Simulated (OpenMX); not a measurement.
# TiRh in OpenMX: convergence with ElectronicTemperature

Input of the first run (ElectronicTemperature 3000 K); the others differ in this setting and in those tied to it:

File TiRh.dat:

```
System.CurrrentDirectory             ./
System.Name                          TiRh
DATA.PATH                            ./DFT_DATA13
level.of.stdout                      1
level.of.fileout                     0
Species.Number                       2
<Definition.of.Atomic.Species
  Rh  Rh7.0-s3p2d1           Rh_CA13
  Ti  Ti7.0-s2p2d1           Ti_CA13
Definition.of.Atomic.Species>

Atoms.Number                         2
Atoms.SpeciesAndCoordinates.Unit     Ang
<Atoms.SpeciesAndCoordinates
    1  Rh    0.0488588282    0.0888642523    0.0011682008   7.500  7.500
    2  Ti    1.4838610535    1.5215020392    1.5657534836   6.000  6.000
Atoms.SpeciesAndCoordinates>

Atoms.UnitVectors.Unit               Ang
<Atoms.UnitVectors
     3.1152020000    0.0000000000    0.0000000000
     0.0000000000    3.1152020000    0.0000000000
     0.0000000000    0.0000000000    3.1152020000
Atoms.UnitVectors>

scf.XcType                           LDA
scf.SpinPolarization                 off
scf.ElectronicTemperature            3000.0
scf.energycutoff                     400.0
scf.maxIter                          100
scf.EigenvalueSolver                 band
scf.Kgrid                            7 7 7
scf.Mixing.Type                      rmm-diisk
scf.Init.Mixing.Weight               0.05
scf.Min.Mixing.Weight                0.001
scf.Max.Mixing.Weight                0.3
scf.Mixing.History                   25
scf.Mixing.StartPulay                8
scf.criterion                        1.0e-8
scf.stress.tensor                    on
MD.Type                              nomd
```

Potentials or basis: OpenMX 2013 LDA set, Rh7.0-s3p2d1, Ti7.0-s2p2d1, grid cutoff 400 Ry.

Launch:

```bash
$ openmx TiRh.dat -nt 1 > TiRh.std
```

The cell isn't the ideal one: atoms moved at random, drawn with an rms of 0.1 Å.

The cell comes from a database or a generator and needn't be the stable form of this composition.

Hardware: 1 thread of Arm Neoverse V1, on a shared host.

```csv
ElectronicTemperature,"energy less the tightest run, at zero smearing (meV/atom)",pressure (GPa),largest force (eV/Å),SCF cycles,CPU time (s),peak memory (GiB)
3000 K,-27.12,-7.65,0.713,16,59,0.55
2000 K,-14.75,-8.36,0.708,17,60,0.56
1200 K,-7.25,-8.81,0.718,18,62,0.55
800 K,-3.83,-8.97,0.721,18,62,0.55
500 K,-1.54,-9.06,0.717,18,61,0.55
300 K,-0.51,-9.10,0.713,18,61,0.55
150 K,-0.13,-9.13,0.710,18,61,0.55
75 K,0.00,-9.13,0.709,19,62,0.56
```

Against the tightest run, the energy stays within 1 meV/atom from 300 K on; the pressure stays within 0.1 GPa from 500 K on; the largest force stays within 0.005 eV/Å from 300 K on. The tightest run that finished is the yardstick and may itself not be fully converged.

Caveat, for the tightest run too: the transition metal has a single d function, too few for pressures, volumes and moments; the basis of atomic orbitals isn't converged, which shifts pressures, moduli and gaps.
